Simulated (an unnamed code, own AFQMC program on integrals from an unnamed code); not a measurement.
# C4H10GeO (singlet): quantum Monte Carlo beside coupled cluster, def2-SVP, part 2 of 2

unnamed code, Gaussian basis, and an in-house AFQMC program on its integrals; all values are calculated; def2-SVP, frozen cores. The steps go on from the part before.

## 11. Phaseless AFQMC, CISD trial on RHF

It reads the integrals that the CCSD(T) run on this determinant wrote.

The run is started by

```bash
afqmc ham --method phaseless --trial cisd --walkers 900 --populations 20 --least-time 60 --time-step 0.005 --steps-per-block 50 --equilibration-blocks 28 --max-blocks 4000 --target-error 0.00036 --factor-cut 1e-05 --seed 3437 --release-times 0.21,0.42,0.63,0.9 --release-step 0.03 --release-every 5 --taylor-order 6
```

The program printed:

```text
orbitals 133  electrons 18 18  factors 1177 of 1552
reference energy -2307.09043870 Eh
CCSD correlation -0.91563234 Eh in 13 cycles, weight of the determinant in the CISD state 0.7273
energy of the start -2308.006068 Eh
 block  time / (1/Eh)  mean weight  energy / Eh
     1     0.250  0.9992  -2307.956546
     2     0.500  0.9995  -2307.980128
     3     0.750  0.9993  -2307.997630
     4     1.000  1.0004  -2308.008105
     5     1.250  0.9995  -2308.016012
     6     1.500  1.0007  -2308.018414
     7     1.750  0.9991  -2308.018767
     8     2.000  1.0001  -2308.028067
     9     2.250  1.0000  -2308.025984
    10     2.500  1.0009  -2308.028540
    11     2.750  1.0007  -2308.033605
    16     4.000  1.0005  -2308.028554
    21     5.250  0.9994  -2308.050701
    26     6.500  0.9987  -2308.036883
    31     7.750  1.0007  -2308.034092
    36     9.000  0.9991  -2308.031224
    41    10.250  0.9995  -2308.038616
    46    11.500  1.0005  -2308.031915
    51    12.750  1.0010  -2308.035758
    56    14.000  0.9999  -2308.031976
    61    15.250  0.9992  -2308.034814
    66    16.500  1.0011  -2308.037200
    71    17.750  1.0001  -2308.030083
    76    19.000  0.9995  -2308.038415
    81    20.250  1.0011  -2308.031332
    86    21.500  0.9998  -2308.033297
    91    22.750  1.0003  -2308.037797
    96    24.000  0.9994  -2308.031926
   101    25.250  1.0003  -2308.036941
   106    26.500  1.0002  -2308.036237
   111    27.750  1.0004  -2308.046132
   116    29.000  0.9988  -2308.041403
   121    30.250  0.9988  -2308.033014
   126    31.500  1.0011  -2308.038631
   131    32.750  1.0005  -2308.038217
   136    34.000  1.0004  -2308.033092
   141    35.250  1.0008  -2308.040478
   146    36.500  0.9999  -2308.030816
   151    37.750  1.0004  -2308.035156
   156    39.000  1.0006  -2308.036911
   161    40.250  0.9998  -2308.034367
   166    41.500  1.0004  -2308.038752
   171    42.750  1.0016  -2308.036836
   176    44.000  1.0020  -2308.038821
   181    45.250  1.0012  -2308.041295
   186    46.500  1.0008  -2308.037944
   191    47.750  0.9988  -2308.048603
   196    49.000  1.0007  -2308.031390
   201    50.250  1.0004  -2308.044790
error from the spread of 20 populations
released: time / (1/Eh)  energy / Eh  error  mean overlap
  0.21  -2308.037726  0.000755  1.0031
  0.42  -2308.037511  0.001086  0.9940
  0.63  -2308.037181  0.001031  0.9940
  0.90  -2308.036732  0.001182  0.9789
energy -2308.036831 +/- 0.000735 Eh
```

Hardware: 1 × NVIDIA H100 80GB HBM3 with 2 threads of AMD EPYC 7R13 (Zen 3), shared host.

Energy -62804.8817 ± 0.0200 eV. Caveats: constraint bias not in the error; error above the target.

## 12. UHF

in.yaml

```yaml
crystal:
  periodic: [false, false, false]
  atoms:
    - {symbol: C, position_ang: [-0.069552, -1.786803, 1.960095]}
    - {symbol: Ge, position_ang: [-1.782115, -0.821831, 1.551509]}
    - {symbol: O, position_ang: [-1.232302, 0.287961, 0.259214]}
    - {symbol: C, position_ang: [0.025205, 0.477658, -0.354642]}
    - {symbol: C, position_ang: [0.023162, -0.194992, -1.718553]}
    - {symbol: C, position_ang: [0.289309, 1.971294, -0.447015]}
    - {symbol: H, position_ang: [0.347074, -2.283201, 1.066857]}
    - {symbol: H, position_ang: [0.699908, -1.093612, 2.343519]}
    - {symbol: H, position_ang: [-0.252516, -2.552987, 2.729637]}
    - {symbol: H, position_ang: [0.822797, 0.017587, 0.260213]}
    - {symbol: H, position_ang: [0.983343, -0.045900, -2.236106]}
    - {symbol: H, position_ang: [-0.781019, 0.222063, -2.344343]}
    - {symbol: H, position_ang: [-0.148849, -1.277694, -1.619596]}
    - {symbol: H, position_ang: [0.281986, 2.426500, 0.554395]}
    - {symbol: H, position_ang: [1.265648, 2.173475, -0.913749]}
    - {symbol: H, position_ang: [-0.494979, 2.457881, -1.047137]}
basis:
  gaussian: {orbitals: def2-SVP}
magnetization: {spin_polarized: true, initial_magnetization: 0}
hamiltonian: {xc: hf}
output: {orbitals: {seedname: orbitals}}
```

The run is started by

```bash
dft run in.yaml --threads 1 --pin off --events-out ev --progress --plain --max-ram 16896MiB --backend cuda --devices 0, --max-vram 18GiB
```

The program printed:

```text
Functional definition: HF
  name "HF"
  cite "Fock, Z. Phys. 61, 126 (1930) doi:10.1007/BF01340294"
  parent pbe
  exchange = exact_x
  correlation = 0
1552 factors; integrals over basis functions are off by at most 1.3e-3 eV
mean field evaluation 1: about -62774.2088 eV, gradient 3.0e1 eV
mean field evaluation 2: about -62774.3240 eV, gradient 3.0e1 eV
mean field evaluation 4: about -62779.0285 eV, gradient 4.1e0 eV
mean field evaluation 8: about -62779.1290 eV, gradient 6.8e-4 eV
mean field evaluation 16: about -62772.6216 eV, gradient 1.3e1 eV
mean field evaluation 32: about -62778.3380 eV, gradient 3.7e0 eV
mean field -62779.12903198 eV, -2307.0904387032 hartree, gradient 5.8e-6 eV, S^2 0.000000; 0 other end points of the search recorded, 0 dependent functions left out
reference -62779.12903198 eV, -2307.0904387032 hartree; 37, 37 occupied and 115, 115 virtual orbitals, 1552 factors
Total energy: -62779.12903198 eV, -2307.0904387032 hartree
```

Wall time 3.6 s (1 × NVIDIA H100 80GB HBM3 with 1 thread of AMD EPYC 7R13 (Zen 3), shared host); peak host memory 4.6 GiB.

From the report: ⟨S²⟩ of the determinant 0.000 (pure singlet: 0.00).

## 13. All levels side by side

On the RHF determinant, counted from CCSD(T) (a yardstick, not exact):

```
                                               level  energy (eV)  from CCSD(T) (meV)  statistical error (meV)
                                                  HF  -62779.1290            +25674.3                                  
                                                 MP2  -62802.1147             +2688.7                                  
                                                CCSD  -62804.0446              +758.7                                  
                                             CCSD(T)  -62804.8033                 0.0                                  
Phaseless AFQMC, CISD trial, step 0.005, 900 walkers  -62804.8817               -78.3                     20.0
```

The functionals' totals stand on their own zeros and serve differences with other points: PBE -62848.077 eV; r2SCAN -62860.941 eV; PBE0 -62850.347 eV; B3LYP -62866.359 eV; wB97M-V -62858.508 eV; B2PLYP -62846.524 eV.

## 14. Summary of results

This closing draws on all 2 parts.

| quantity | value |
| --- | --- |
| Phaseless AFQMC, CISD trial on RHF from CCSD(T) | -78.3 ± 20.0 meV |

In words: On RHF the phaseless walk with the CISD trial lies -78.3 meV from CCSD(T), 4 times its error bar. Error bars are statistical and leave out the constraint, the time step and what remains of the start.
